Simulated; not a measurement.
# Li2Pd: under pressure

Aim: for Li2Pd, put it under pressure.

Program: an electronic-structure code. Level of theory: DFT LDA, scalar-relativistic, plane waves, PAW. These are calculated values, not measurements.

1 further run of the same task is left out (set aside as unsound or not needed).

**1. Starting point**

Symmetry: P6/mmm, No. 191, hexagonal system. Conventional cell: a = 4.121 Å, b = 4.121 Å, c = 2.629 Å, α = 90.00°, β = 90.00°, γ = 120.00°. Li (site symmetry -6m2) has 5 Li at 2.38 to 2.63 Å and 6 Pd at 2.72 Å as nearest neighbours. Around Pd (site symmetry 6/mmm) lie 2 Pd at 2.63 Å and 12 Li at 2.72 Å.

As a file:

```
CELL_PARAMETERS angstrom
4.12147 0.00000 0.00000
-2.06074 3.56930 0.00000
0.00000 0.00000 2.62914
ATOMIC_POSITIONS crystal
Li 0.33333 0.66667 0.50000
Li 0.66667 0.33333 0.50000
Pd 0.00000 0.00000 0.00000
```

This cell was relaxed beforehand with the same method: volume 12.89 Å³/atom, gap on the mesh none (metal).

**2. Relaxing at 5 GPa**

At a set pressure the run lowers the enthalpy E + PV, so the energy alone may rise along the way.

Contents of input.yaml:

```yaml
crystal:
  lattice:
    - [4.1214713017, 0.0, 0.0]
    - [-2.0607356508, 3.5692988483, 0.0]
    - [0.0, 0.0, 2.629136381]
  atoms:
    - { symbol: Li, position: [0.3333333333, 0.6666666667, 0.5] }
    - { symbol: Li, position: [0.6666666667, 0.3333333333, 0.5] }
    - { symbol: Pd, position: [0.0, 0.0, 0.0] }
basis:
  ecutwfc: 420
kpoints:
  mp_grid: { grid: [12, 12, 16] }
hamiltonian:
  xc: lda
scf:
  occupations: { method: fermi_dirac, width: 0.15 }
output:
  forces: true
  stress: true
  eigenvalues: true
relax:
  adjacent_minimum: "off"
  f_tol: 0.001
  max_steps: 60
  cell: { stress_tol: 0.02, p_target: 5.0 }
```

Launch:

```
$ dft run input.yaml --threads 1 --pin off --max-ram 3072MiB --backend cpu --events-out ev --progress --plain --runs-dir out
```

Log:

```text
Warning: RAYON_NUM_THREADS=1 ignored (pool sized by the plan → 1); use --threads N
Engine: dft, aarch64-unknown-linux-gnu
Pseudopotentials: kind: paw
Pseudopotential: Li, paw, valence charge 3, recommended cutoff 420 eV (normal), Li.paw
Pseudopotential: Pd, paw, valence charge 18, recommended cutoff 420 eV (normal), Pd.paw
Functional definition: SPW92
  exchange = slater_x
  correlation = pw_c
Crystal: 3 atoms, lattice volume = 38.677 Å³
Basis set: ecut = 420 eV, 741 PW (Γ)
Bands: 16, of which v1, the nominal top of the filled ones, is band 12 counted from 1 (11 counted from 0)
Symmetry: 24 space group operations
Space group: P6/mmm (ITA 191), of the structure as read, at distance tolerance 3.4e-5 Å
k-points: 171 of 2304
Non-local potential: Li, projectors of the file, l = 0: 3, l = 1: 2, l = 2: 1
Non-local potential: Pd, projectors of the file, l = 0: 2, l = 1: 2, l = 2: 2, l = 3: 1
PAW form: soft (Blöchl's): semilocal exchange-correlation on the pseudo side does not see the compensation charge
PAW frozen core: Pd, regenerated for the run's functional, and the local potential with it (the file was generated under x = pbe(κ = 0.804, μ = 0.2195149727645171), c = pbe(β = 0.06672455060314922))
PAW one-centre angular grid: Li, 110 points (default); XC on 64 Gauss nodes
PAW one-centre angular grid: Pd, 590 points (default); XC on 64 Gauss nodes
Initial density: superposition of atomic densities (neutral atoms: chi_scale 0, normalization atom), corrected by the library's trained network
Initial wavefunctions: pseudopotential atomic-orbital guess
Functional: x = slater, c = lda
SCF iter   1: F=—  HF=-7249.023030 eV  |F-HF|=—  |Δ(HF+E_count)|=         —  Δρ=9.76e-3  dr2=2.58e-2  ethr=1.77e-3  ⟨swp⟩=4.5  Hψ=12122  notcnv=0
preconditioner: auto → none  [metal: Δε(μ)=0.096 eV  Ē_g=7.782 eV  σ=0.150 eV  W_gap=0.16  n_scr=8 (ndim 8)  ℏωp=20.7 eV  f_vac=0.000  D(μ)=0.66/eV (n_scr^D=0)  sad-step TF]
SCF iter   2: F=—  HF=-7249.011222 eV  |F-HF|=—  |Δ(HF+E_count)|=   1.18e-2  Δρ=4.72e-3  dr2=6.67e-3  ethr=1.07e-4  ⟨swp⟩=2.0  Hψ=4495  notcnv=0
SCF iter   3: F=—  HF=-7249.008421 eV  |F-HF|=—  |Δ(HF+E_count)|=   2.80e-3  Δρ=3.87e-4  dr2=4.54e-5  ethr=2.78e-5  ⟨swp⟩=2.3  Hψ=3861  notcnv=0
SCF iter   4: F=—  HF=-7249.008417 eV  |F-HF|=—  |Δ(HF+E_count)|=   4.41e-6  Δρ=3.98e-5  dr2=2.68e-7  ethr=1.89e-7  ⟨swp⟩=2.4  Hψ=4407  notcnv=0
iter 5 did not close the SCF: its close was put off for the readings that it lacked (scf_convergence_deferred on its scf_iter line)
SCF iter   5: F=-7249.008417 eV  HF=-7249.008417 eV  |F-HF|=7.26e-9  |Δ(HF+E_count)|=   4.01e-8  Δρ=9.13e-6  dr2=2.15e-8  ethr=1.12e-9  ⟨swp⟩=2.0  Hψ=4746  notcnv=0
SCF iter   6: F=-7249.008417 eV  HF=-7249.008417 eV  |F-HF|=2.14e-9  |Δ(HF+E_count)|=   4.09e-9  Δρ=2.72e-6  dr2=2.54e-9  ethr=8.96e-11  ⟨swp⟩=2.0  Hψ=8477  notcnv=0
SCF 1 converged in 6 iterations: F = -7249.008417 eV  dr2 = 2.54e-9
relax step   1: F+E_penalty+E_count = -7249.00841670 eV  Δ(F+E_penalty+E_count) = +0.000e0 eV  max|allowed force component| = 1.619e-17 eV/Å  Δτ_max = 0.0000 Å  P = +0.000 GPa  Ω = 38.677 Å³  (6 SCF iters, dr2 threshold 1.00e-7 eV, accepted)
Crystal: 3 atoms, lattice volume = 35.896 Å³
Basis set: ecut = 420 eV, 705 PW (Γ)
Initial density: handed on by an earlier stage of this run
Initial wavefunctions: those handed on with the density
iter 1 solved again at ethr=6.94e-4 eV; its pass at ethr=3.10e-3 eV (dr2=1.67e-1 eV) is discarded
SCF iter   1: F=—  HF=-7248.996903 eV  |F-HF|=—  |Δ(HF+E_count)|=         —  Δρ=1.59e-2  dr2=1.67e-1  ethr=6.94e-4  ⟨swp⟩=1.0  Hψ=16349  notcnv=0
preconditioner: auto → none  [metal: Δε(μ)=0.065 eV  Ē_g=8.091 eV  σ=0.150 eV  W_gap=0.11  n_scr=8 (ndim 8)  ℏωp=21.5 eV  f_vac=0.000  D(μ)=0.65/eV (n_scr^D=6)]
SCF iter   2: F=—  HF=-7248.967511 eV  |F-HF|=—  |Δ(HF+E_count)|=   2.94e-2  Δρ=4.97e-3  dr2=1.66e-2  ethr=6.94e-4  ⟨swp⟩=1.1  Hψ=2753  notcnv=0
SCF iter   3: F=—  HF=-7248.963652 eV  |F-HF|=—  |Δ(HF+E_count)|=   3.86e-3  Δρ=9.25e-4  dr2=5.44e-4  ethr=6.92e-5  ⟨swp⟩=1.6  Hψ=3176  notcnv=0
SCF iter   4: F=—  HF=-7248.963570 eV  |F-HF|=—  |Δ(HF+E_count)|=   8.24e-5  Δρ=1.07e-4  dr2=2.14e-6  ethr=2.27e-6  ⟨swp⟩=2.0  Hψ=3520  notcnv=0
SCF iter   5: F=—  HF=-7248.963568 eV  |F-HF|=—  |Δ(HF+E_count)|=   1.47e-6  Δρ=1.61e-5  dr2=2.59e-8  ethr=8.91e-9  ⟨swp⟩=2.6  Hψ=4566  notcnv=0
SCF iter   6: F=-7248.963568 eV  HF=-7248.963568 eV  |F-HF|=2.17e-10  |Δ(HF+E_count)|=   1.97e-8  Δρ=1.31e-6  dr2=2.17e-10  ethr=1.08e-10  ⟨swp⟩=1.8  Hψ=8870  notcnv=0
the search or the solves at the SCF's close seem to have found levels that the self-consistency loop had missed (the run counts 2). By its estimate they hold under 1e-12 electrons; where the run keeps them, the occupations were computed again with them
SCF 2 converged in 6 iterations: F = -7248.963568 eV  dr2 = 2.17e-10
relax step   2: F+E_penalty+E_count = -7248.96356824 eV  Δ(F+E_penalty+E_count) = +4.485e-2 eV  max|allowed force component| = 1.619e-17 eV/Å  Δτ_max = 0.0000 Å  P = +5.641 GPa  Ω = 35.896 Å³  energy of the carried Pulay correction = +2.502e-4 eV  (6 SCF iters, dr2 threshold 3.00e-7 eV, accepted)
Crystal: 3 atoms, lattice volume = 36.037 Å³
iter 1 solved again at ethr=2.47e-6 eV; its pass at ethr=3.10e-3 eV (dr2=5.93e-4 eV) is discarded
SCF iter   1: F=—  HF=-7248.970817 eV  |F-HF|=—  |Δ(HF+E_count)|=         —  Δρ=1.14e-3  dr2=7.13e-4  ethr=2.47e-6  ⟨swp⟩=1.7  Hψ=15887  notcnv=0
preconditioner: auto → none  [metal: Δε(μ)=0.041 eV  Ē_g=8.257 eV  σ=0.150 eV  W_gap=0.07  n_scr=8 (ndim 8)  ℏωp=21.4 eV  f_vac=0.000  D(μ)=0.63/eV (n_scr^D=0)]
SCF iter   2: F=—  HF=-7248.970656 eV  |F-HF|=—  |Δ(HF+E_count)|=   1.61e-4  Δρ=3.82e-4  dr2=5.13e-5  ethr=2.47e-6  ⟨swp⟩=1.9  Hψ=3389  notcnv=0
SCF iter   3: F=—  HF=-7248.970641 eV  |F-HF|=—  |Δ(HF+E_count)|=   1.52e-5  Δρ=8.60e-5  dr2=1.76e-6  ethr=2.14e-7  ⟨swp⟩=2.2  Hψ=3532  notcnv=0
iter 4 did not close the SCF: its close was put off for the readings that it lacked (scf_convergence_deferred on its scf_iter line)
SCF iter   4: F=-7248.970641 eV  HF=-7248.970641 eV  |F-HF|=1.57e-8  |Δ(HF+E_count)|=   2.23e-7  Δρ=1.87e-5  dr2=4.65e-8  ethr=7.31e-9  ⟨swp⟩=2.4  Hψ=3626  notcnv=0
iter 5 did not close the SCF: its close was put off for the readings that it lacked (scf_convergence_deferred on its scf_iter line)
SCF iter   5: F=-7248.970641 eV  HF=-7248.970641 eV  |F-HF|=8.91e-11  |Δ(HF+E_count)|=   3.08e-9  Δρ=1.71e-6  dr2=4.09e-10  ethr=1.94e-10  ⟨swp⟩=2.5  Hψ=4787  notcnv=0
SCF iter   6: F=-7248.970641 eV  HF=-7248.970641 eV  |F-HF|=1.82e-12  |Δ(HF+E_count)|=  1.58e-10  Δρ=1.36e-7  dr2=2.12e-12  ethr=1.71e-12  ⟨swp⟩=1.0  Hψ=6521  notcnv=0
SCF 3 converged in 6 iterations: F = -7248.970641 eV  dr2 = 2.12e-12
relax step   3: F+E_penalty+E_count = -7248.97064051 eV  Δ(F+E_penalty+E_count) = -7.072e-3 eV  max|allowed force component| = 2.930e-17 eV/Å  Δτ_max = 0.0000 Å  P = +4.971 GPa  Ω = 36.037 Å³  energy of the carried Pulay correction = +2.345e-4 eV  (6 SCF iters, dr2 threshold 3.00e-7 eV, accepted)
Crystal: 3 atoms, lattice volume = 35.976 Å³
iter 1 solved again at ethr=4.74e-7 eV; its pass at ethr=3.10e-3 eV (dr2=1.14e-4 eV) is discarded
SCF iter   1: F=—  HF=-7248.968893 eV  |F-HF|=—  |Δ(HF+E_count)|=         —  Δρ=3.91e-4  dr2=7.71e-5  ethr=4.74e-7  ⟨swp⟩=2.0  Hψ=15119  notcnv=0
preconditioner: auto → none  [metal: Δε(μ)=0.047 eV  Ē_g=8.252 eV  σ=0.150 eV  W_gap=0.08  n_scr=8 (ndim 8)  ℏωp=21.4 eV  f_vac=0.000  D(μ)=0.63/eV (n_scr^D=0)]
SCF iter   2: F=—  HF=-7248.968877 eV  |F-HF|=—  |Δ(HF+E_count)|=   1.61e-5  Δρ=1.36e-4  dr2=7.37e-6  ethr=3.21e-7  ⟨swp⟩=1.8  Hψ=3351  notcnv=0
SCF iter   3: F=—  HF=-7248.968874 eV  |F-HF|=—  |Δ(HF+E_count)|=   2.30e-6  Δρ=3.71e-5  dr2=6.60e-7  ethr=3.07e-8  ⟨swp⟩=2.1  Hψ=4179  notcnv=0
iter 4 did not close the SCF: its close was put off for the readings that it lacked (scf_convergence_deferred on its scf_iter line)
SCF iter   4: F=-7248.968874 eV  HF=-7248.968874 eV  |F-HF|=2.89e-10  |Δ(HF+E_count)|=   1.41e-7  Δρ=3.01e-6  dr2=1.15e-9  ethr=2.75e-9  ⟨swp⟩=2.4  Hψ=3553  notcnv=0
iter 5 did not close the SCF: its close was put off for the readings that it lacked (scf_convergence_deferred on its scf_iter line)
SCF iter   5: F=-7248.968874 eV  HF=-7248.968874 eV  |F-HF|=9.09e-12  |Δ(HF+E_count)|=  2.11e-10  Δρ=5.26e-7  dr2=3.65e-11  ethr=4.79e-12  ⟨swp⟩=2.6  Hψ=4810  notcnv=0
SCF iter   6: F=-7248.968874 eV  HF=-7248.968874 eV  |F-HF|=9.09e-13  |Δ(HF+E_count)|=  9.09e-13  Δρ=4.10e-8  dr2=4.94e-13  ethr=1.00e-12  ⟨swp⟩=1.0  Hψ=6156  notcnv=0
SCF 4 converged in 6 iterations: F = -7248.968874 eV  dr2 = 4.94e-13
relax step   4: F+E_penalty+E_count = -7248.96887423 eV  Δ(F+E_penalty+E_count) = +1.766e-3 eV  max|allowed force component| = 1.426e-17 eV/Å  Δτ_max = 0.0000 Å  P = +5.017 GPa  Ω = 35.976 Å³  energy of the carried Pulay correction = +2.395e-4 eV  (6 SCF iters, dr2 threshold 2.59e-7 eV, accepted)
Crystal: 3 atoms, lattice volume = 35.981 Å³
iter 1 solved again at ethr=3.46e-9 eV; its pass at ethr=3.10e-3 eV (dr2=8.29e-7 eV) is discarded
SCF iter   1: F=—  HF=-7248.969053 eV  |F-HF|=—  |Δ(HF+E_count)|=         —  Δρ=3.54e-5  dr2=8.20e-7  ethr=3.46e-9  ⟨swp⟩=2.4  Hψ=15033  notcnv=0
preconditioner: auto → none  [metal: Δε(μ)=0.048 eV  Ē_g=8.255 eV  σ=0.150 eV  W_gap=0.08  n_scr=8 (ndim 8)  ℏωp=21.4 eV  f_vac=0.000  D(μ)=0.63/eV (n_scr^D=0)]
SCF iter   2: F=—  HF=-7248.969053 eV  |F-HF|=—  |Δ(HF+E_count)|=   1.56e-7  Δρ=1.03e-5  dr2=5.65e-8  ethr=3.42e-9  ⟨swp⟩=1.3  Hψ=2955  notcnv=0
SCF iter   3: F=—  HF=-7248.969053 eV  |F-HF|=—  |Δ(HF+E_count)|=   1.81e-8  Δρ=3.15e-6  dr2=5.53e-9  ethr=2.36e-10  ⟨swp⟩=2.2  Hψ=4315  notcnv=0
iter 4 did not close the SCF: its close was put off for the readings that it lacked (scf_convergence_deferred on its scf_iter line)
SCF iter   4: F=-7248.969053 eV  HF=-7248.969053 eV  |F-HF|=4.55e-12  |Δ(HF+E_count)|=   1.08e-9  Δρ=3.90e-7  dr2=3.20e-11  ethr=2.31e-11  ⟨swp⟩=2.2  Hψ=3403  notcnv=0
iter 5 did not close the SCF: its close was put off for the readings that it lacked (scf_convergence_deferred on its scf_iter line)
SCF iter   5: F=-7248.969053 eV  HF=-7248.969053 eV  |F-HF|=9.09e-13  |Δ(HF+E_count)|=    0.00e0  Δρ=7.23e-8  dr2=1.16e-12  ethr=1.00e-12  ⟨swp⟩=1.0  Hψ=2753  notcnv=0
SCF iter   6: F=-7248.969053 eV  HF=-7248.969053 eV  |F-HF|=0.00e0  |Δ(HF+E_count)|=    0.00e0  Δρ=5.38e-9  dr2=1.02e-14  ethr=1.00e-12  ⟨swp⟩=1.1  Hψ=6214  notcnv=0
SCF 5 converged in 6 iterations: F = -7248.969053 eV  dr2 = 1.02e-14
relax step   5: F+E_penalty+E_count = -7248.96905289 eV  Δ(F+E_penalty+E_count) = -1.787e-4 eV  max|allowed force component| = 2.698e-17 eV/Å  Δτ_max = 0.0000 Å  P = +5.000 GPa  Ω = 35.981 Å³  energy of the carried Pulay correction = +2.389e-4 eV  (6 SCF iters, dr2 threshold 2.86e-9 eV, accepted)
Initial wavefunctions: pseudopotential atomic-orbital guess (no wavefunctions were taken with the density)
iter 1 solved again at ethr=1.41e-8 eV; its pass at ethr=3.10e-3 eV (dr2=3.38e-6 eV) is discarded
SCF iter   1: F=—  HF=-7248.968777 eV  |F-HF|=—  |Δ(HF+E_count)|=         —  Δρ=4.68e-5  dr2=1.17e-7  ethr=1.41e-8  ⟨swp⟩=3.0  Hψ=19501  notcnv=0
SCF iter   2: F=—  HF=-7248.968777 eV  |F-HF|=—  |Δ(HF+E_count)|=   3.43e-7  Δρ=2.23e-5  dr2=3.03e-8  ethr=4.86e-10  ⟨swp⟩=2.0  Hψ=4553  notcnv=0
SCF iter   3: F=—  HF=-7248.968777 eV  |F-HF|=—  |Δ(HF+E_count)|=   1.97e-8  Δρ=3.91e-6  dr2=3.00e-9  ethr=1.26e-10  ⟨swp⟩=2.2  Hψ=4114  notcnv=0
SCF iter   4: F=—  HF=-7248.968777 eV  |F-HF|=—  |Δ(HF+E_count)|=  9.28e-11  Δρ=5.54e-7  dr2=4.01e-11  ethr=1.25e-11  ⟨swp⟩=2.4  Hψ=4335  notcnv=0
iter 5 did not close the SCF: its close was put off for the readings that it lacked (scf_convergence_deferred on its scf_iter line)
SCF iter   5: F=-7248.968777 eV  HF=-7248.968777 eV  |F-HF|=0.00e0  |Δ(HF+E_count)|=  2.00e-11  Δρ=3.06e-8  dr2=2.66e-13  ethr=1.00e-12  ⟨swp⟩=1.0  Hψ=2736  notcnv=0
SCF iter   6: F=-7248.968777 eV  HF=-7248.968777 eV  |F-HF|=0.00e0  |Δ(HF+E_count)|=  1.82e-12  Δρ=8.96e-9  dr2=2.42e-14  ethr=1.00e-12  ⟨swp⟩=3.0  Hψ=9534  notcnv=0
SCF 6 converged in 6 iterations: F = -7248.968777 eV  dr2 = 2.42e-14
relax step   6: F+E_penalty+E_count = -7248.96877709 eV  Δ(F+E_penalty+E_count) = +2.758e-4 eV  max|allowed force component| = 2.776e-17 eV/Å  Δτ_max = 0.0000 Å  P = +5.006 GPa  Ω = 35.981 Å³  stress off target by 6.00e-3 GPa  SCF on the basis re-selected at this cell (its energy is not comparable with the rows above)  (6 SCF iters)
basis re-selected at this cell: Δ(F+E_penalty+E_count) = +2.758e-4 eV, ΔP = +0.006 GPa vs the last step (what re-selecting the basis moved, of the pressure what is left beyond the Pulay correction that the steps carried, after the strain that the cell walked since its last selection, with what the two solves' SCF thresholds leave and, on support functions, any second-order correction that the steps lacked; it is no measure of the basis error at this ecutwfc). The dense FFT grid was sized anew with the basis: this SCF ran on 27×27×18 points, the steps before it on 30×30×18, so part of this shift can come from that change (see relax.cell in the input reference). This SCF's stress stands 6.00e-3 GPa from its target on what of the cell is left free (relax.cell.stress_tol is 2.00e-2 GPa) and its largest allowed force component is 2.78e-17 eV/Å (relax.f_tol is 1.00e-3 eV/Å): within both
SCF converged after 6 iterations
Free energy (F): -7248.968777 eV
Harris-Foulkes:  -7248.968777 eV  (|F-HF|=0.00e0)
Internal energy: -7248.919833 eV  (E = F + TS)
E sigma→0 (E₀):  -7248.944305 eV
Entropy (-TS):   -0.048944 eV (-16.315 meV/atom)
Fermi energy:    10.145101 eV
--- Per-component energies (eV) ---
  E_band       = -436.488871
  E_kinetic    = 564.531160
  E_local      = -2855.854287  (includes V_loc(G=0)·N_el)
  E_nonlocal   = 156.375613
  E_hartree    = 1148.357950
  E_xc         = -190.992819
  E_vxc        = -241.718682  (∫ρ·V_xc dr)
  E_paw        = -3660.632374  (= ΣΔE_a)
  E_vpaw       = -356.538755  (= ΣTr[D̂ρ^β])
  E_aug_tail   = 0.000171  (compensation charges beyond the density's cutoff)
  E_ewald      = -2411.385980
  E_core_change = 0.680734  (= ΣΔE_core)
  E_smearing   = -0.048944  (= −TS)
  E_closure    = 0.000000  (closes the sum)
  Σ components = -7248.968777   (vs F -7248.968777, Δ=0.00e0)
--- Forces (eV/Å), atoms counted from 1 ---
  atom   1  Li    -0.00000000    -0.00000000     0.00000000
  atom   2  Li     0.00000000     0.00000000     0.00000000
  atom   3  Pd    -0.00000000    -0.00000000     0.00000000
  max |Σ_I F_I| component: 1.16e-18 eV/Å
--- Stress (GPa, compression-positive) ---
        5.006003      -0.000000      -0.000000
       -0.000000       5.006003       0.000000
       -0.000000       0.000000       5.005211
  P = ⅓ Tr σ = 5.0057 GPa (50.057 kbar)
--- Band table (eV; the first three rows and the last of 171) ---
  k-point 0: bands = ["-73.9696", "-39.7450", "-39.7450", "-39.6000", "-34.5779", "-34.3991", "4.4796", "5.8116", "6.6563", "6.6563", "8.9510", "8.9510", "14.6540", "14.6540", "16.3144", "16.3144"]
  k-point 1: bands = ["-73.9681", "-39.7435", "-39.7435", "-39.6156", "-34.5761", "-34.3978", "4.5867", "5.8766", "6.6911", "6.6911", "8.7978", "8.7978", "14.8768", "14.8768", "16.3330", "16.3330"]
  k-point 2: bands = ["-73.9638", "-39.7391", "-39.7391", "-39.6598", "-34.5708", "-34.3940", "4.8771", "6.0917", "6.7918", "6.7918", "8.4072", "8.4072", "15.4794", "15.4794", "16.3874", "16.3874"]
  k-point 170: bands = ["-73.9297", "-39.9999", "-39.7064", "-39.7064", "-34.4483", "-34.4483", "6.0107", "6.0107", "7.6039", "7.6039", "8.9484", "11.4757", "12.4149", "12.4149", "16.2127", "17.7971"]
--- Relaxed structure (5 steps of the walk, 5 accepted, 1 SCFs on fresh bases) ---
  F+E_penalty+E_count = -7248.96877709 eV   max|allowed force component| = 2.776e-17 eV/Å   (the final SCF, on the basis selected at the relaxed cell)
  cell:  # Å, volume = 35.9814 Å³
    - [3.998604440441255, -2.800690990124154e-11, -2.2137092523689852e-29]
    - [-1.9993022201963726, 3.462893025121391, 2.737375714996088e-18]
    - [1.1978271479109525e-33, 2.0163439338290622e-18, 2.598544968079987]
  atoms:
    - { symbol: Li, position: [0.3333333333333333, 0.6666666666666666, 0.5] }
    - { symbol: Li, position: [0.6666666666666667, 0.3333333333333333, 0.5] }
    - { symbol: Pd, position: [1.790716493741719e-35, 2.510555834000714e-35, 1.2717591981289877e-37] }
```

Wall time 33 s (1 thread of Arm Neoverse V1, shared host); peak memory 0.38 GiB.

Relaxation path:

```
step  energy from step 1 (eV/cell)  largest force component (eV/Å)  pressure (GPa)  volume (Å³)
   1                        0.0000                          0.0000            0.00        38.68
   2                        0.0448                          0.0000            5.64        35.90
   3                        0.0378                          0.0000            4.97        36.04
   4                        0.0395                          0.0000            5.02        35.98
   5                        0.0394                          0.0000            5.00        35.98
   6                        0.0396                          0.0000            5.01        35.98
```

Step 1 is the start. Step 6 repeats the geometry before it on a plane-wave basis chosen anew for that cell, so its energy need not be comparable with the rows above.

«Before» is this run's own start.

|  | before | after | change |
| --- | --- | --- | --- |
| a (Å) | 4.121 | 3.999 | -3.0 % |
| b (Å) | 4.121 | 3.999 | -3.0 % |
| c (Å) | 2.629 | 2.599 | -1.2 % |
| volume (Å³/atom) | 12.89 | 11.99 | -7.0 % |
| shortest distance (Å) | 2.380 | 2.309 | -3.0 % |
| space group (0.01 Å) | P6/mmm | P6/mmm | same |

The run keeps the 24 symmetry operations of the start, so it could not have lowered the symmetry.

**3. Phonons at Γ at 5 GPa**

Contents of input.yaml:

```yaml
crystal:
  lattice:
    - [3.9986044404, 0.0, 0.0]
    - [-1.9993022202, 3.4628930251, 0.0]
    - [0.0, 0.0, 2.5985449681]
  atoms:
    - { symbol: Li, position: [0.3333333333, 0.6666666667, 0.5] }
    - { symbol: Li, position: [0.6666666667, 0.3333333333, 0.5] }
    - { symbol: Pd, position: [0.0, 0.0, 0.0] }
basis:
  ecutwfc: 420
kpoints:
  mp_grid: { grid: [12, 12, 16] }
hamiltonian:
  xc: lda
scf:
  occupations: { method: fermi_dirac, width: 0.15 }
output:
  eigenvalues: true
phonons:
  method: dfpt
  eigenvectors: true
```

Launch:

```
$ dft run input.yaml --threads 1 --pin off --max-ram 3072MiB --backend cpu --events-out ev --progress --plain --runs-dir out
```

Log, shortened:

```text
Warning: RAYON_NUM_THREADS=1 ignored (pool sized by the plan → 1); use --threads N
zone centre: on kpoints.mp_grid the ground state, and the responses unless they are solved on pairs of k-points, stand on 387 of the mesh's 2304 k-points, reduced under 4 symmetry operations, with k and −k counted as one. Each operation leaves every solved displacement unchanged or reverses it
[...]
[... 1 set-up line as earlier in the session ...]
[...]
  k mesh reduced under 4 symmetry operations, with k and −k counted as one. Each operation leaves every solved displacement unchanged or reverses it
  ASR residual: 4.493e-4 → 0.000e0 eV/Å²; symmetrization residual: 3.916e-7 eV/Å²
  ASR residual per site (eV/Å²): 1.03e-5 1.03e-5 4.49e-4
  Γ frequencies (cm⁻¹): -84.16 0.00 0.00 0.00 234.37 297.66 297.66 535.09 535.09
  non-analytic LO–TO correction: not included (Born effective charges unavailable; polar crystals: no LO–TO splitting at Γ)
```

It took 1.8 min on 1 thread of Arm Neoverse V1, shared host; peak memory 0.88 GiB.

Optical levels at the zone centre, without the three acoustic modes (i: imaginary):

```csv
cm⁻¹,modes
84i,1
234,1
298,2
535,2
```

(Continued in part 2 of 4.)
